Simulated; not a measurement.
# Nb5Sb4: a trial structure relaxed, part 4 of 4

Aim: relax Nb5Sb4 from this start, structure reported for this formula (I4/m, No. 87), and see where it ends.

DFT PBE, scalar-relativistic, plane waves, PAW.

## (5) A run with other settings

File input.yaml:

```yaml
crystal:
  lattice:
    - [-5.2043543485, 5.2043543485, 1.7898768822]
    - [5.2043543485, -5.2043543485, 1.7898768822]
    - [5.2043543485, 5.2043543485, -1.7898768822]
  atoms:
    - { symbol: Nb, position: [0.3729105487, 0.3119871612, 0.6848977099] }
    - { symbol: Nb, position: [0.3119871612, 0.6270894513, 0.9390766124] }
    - { symbol: Nb, position: [0.6270894513, 0.6880128388, 0.3151022901] }
    - { symbol: Nb, position: [0.6880128388, 0.3729105487, 0.0609233876] }
    - { symbol: Nb, position: [0.0, 0.0, 0.0] }
    - { symbol: Sb, position: [0.2931003257, 0.0535606503, 0.346660976] }
    - { symbol: Sb, position: [0.0535606503, 0.7068996743, 0.7604603246] }
    - { symbol: Sb, position: [0.7068996743, 0.9464393497, 0.653339024] }
    - { symbol: Sb, position: [0.9464393497, 0.2931003257, 0.2395396754] }
basis:
  ecutwfc: 420
  ecutrho_ratio: 1
kpoints:
  mp_grid: { grid: [12, 12, 12] }
hamiltonian:
  xc: pbe
scf:
  occupations: { method: gaussian, width: 0.1 }
  max_iter: 80
output:
  forces: true
  eigenvalues: true
  stress: true
```

On the command line:

```sh
$ dft run input.yaml --threads 4 --pin off --max-ram 10240MiB --backend cpu --events-out ev --progress --plain --runs-dir out
```

The program printed, cut to the lines that bear on the results:

```text
Warning: basis.ecutrho_ratio = 1 (ecutrho = 420 eV) is below the records' recommended 1680 eV
settings of this run that can trade accuracy for cost: basis.ecutrho_ratio < 4. Do not mix this run's numbers with those of runs without the same settings; the input reference describes each key
Warning: RAYON_NUM_THREADS=4 ignored (pool sized by the plan → 4); use --threads N
[...]
Pseudopotentials: kind: paw
Pseudopotential: Nb, paw, valence charge 13, recommended cutoff 420 eV (normal), Nb.paw
[...]
  atom   7  Sb     0.10942281     0.06661596    -0.00000000
  atom   8  Sb    -0.06661596     0.10942281     0.00000000
[...]
--- Stress (GPa, compression-positive) ---
        4.784025       0.000000       0.000000
       -0.000000       4.784025       0.000000
        0.000000       0.000000       5.527449
  P = ⅓ Tr σ = 5.0318 GPa (50.318 kbar)
--- Band table (eV; the first three rows and the last of 242) ---
[...]
settings of this run that can trade accuracy for cost: basis.ecutrho_ratio < 4. Do not mix this run's numbers with those of runs without the same settings; the input reference describes each key
```

Run time: 36 s. Hardware: 4 threads of Intel Xeon 6975P-C (Granite Rapids), shared host; peak memory 2.6 GiB.

## (6) Checking the result

This run ends as converged, with warnings (cutoff below recommended). Its log warns: «basis.ecutrho_ratio = 1 (ecutrho = 420 eV) is below the records' recommended 1680 eV»

The suspect setting: basis.ecutrho_ratio is 1. The grid or cutoff for the density and potential is too coarse for the wavefunction basis: a density holds Fourier components up to twice the waves' wavevector.

To undo it: delete basis.ecutrho_ratio (the default then holds).

| run | ending | energy change | pressure (GPa) | gap (eV) | force (eV/Å) | cycles | time |
| --- | --- | --- | --- | --- | --- | --- | --- |
| step 4 | converged | 0 | 0.0 | 0.00 | 0.00 | - | 99 s |
| altered | converged | -130.9 meV/atom | 5.0 | 0.00 | 0.13 | 8 | 36 s |

Changing the numerical grids moves the energy by -130.9 meV/atom, and the pressure goes from 0.0 to 5.0 GPa and the largest force goes from 0.00 to 0.13 eV/Å. The log warns that the cutoff is under what these potentials recommend, so the shift holds truncation error.

## (7) Results

The summary covers parts 1 to 4. Changes of volume or cell count from the first structure of part 1.

Formation energies count from the elements, computed with the same settings in runs not shown here.

```
                          quantity                                                                        value
               cell (conventional)  a = 10.409 Å, b = 10.409 Å, c = 3.580 Å, α = 90.00°, β = 90.00°, γ = 90.00°
                       space group                                                                I4/m (No. 87)
                            volume                                                                21.55 Å³/atom
                   gap on the mesh                                                                 none (metal)
formation energy from the elements                                                               -0.306 eV/atom
```

**Reading.** The space group stayed I4/m, and from the first guess the volume went from 21.02 to 21.55 Å³/atom. With -0.31 eV/atom it lies under the elements, which doesn't yet make it stable against other compounds of them. Spin-orbit coupling is left out for Sb.
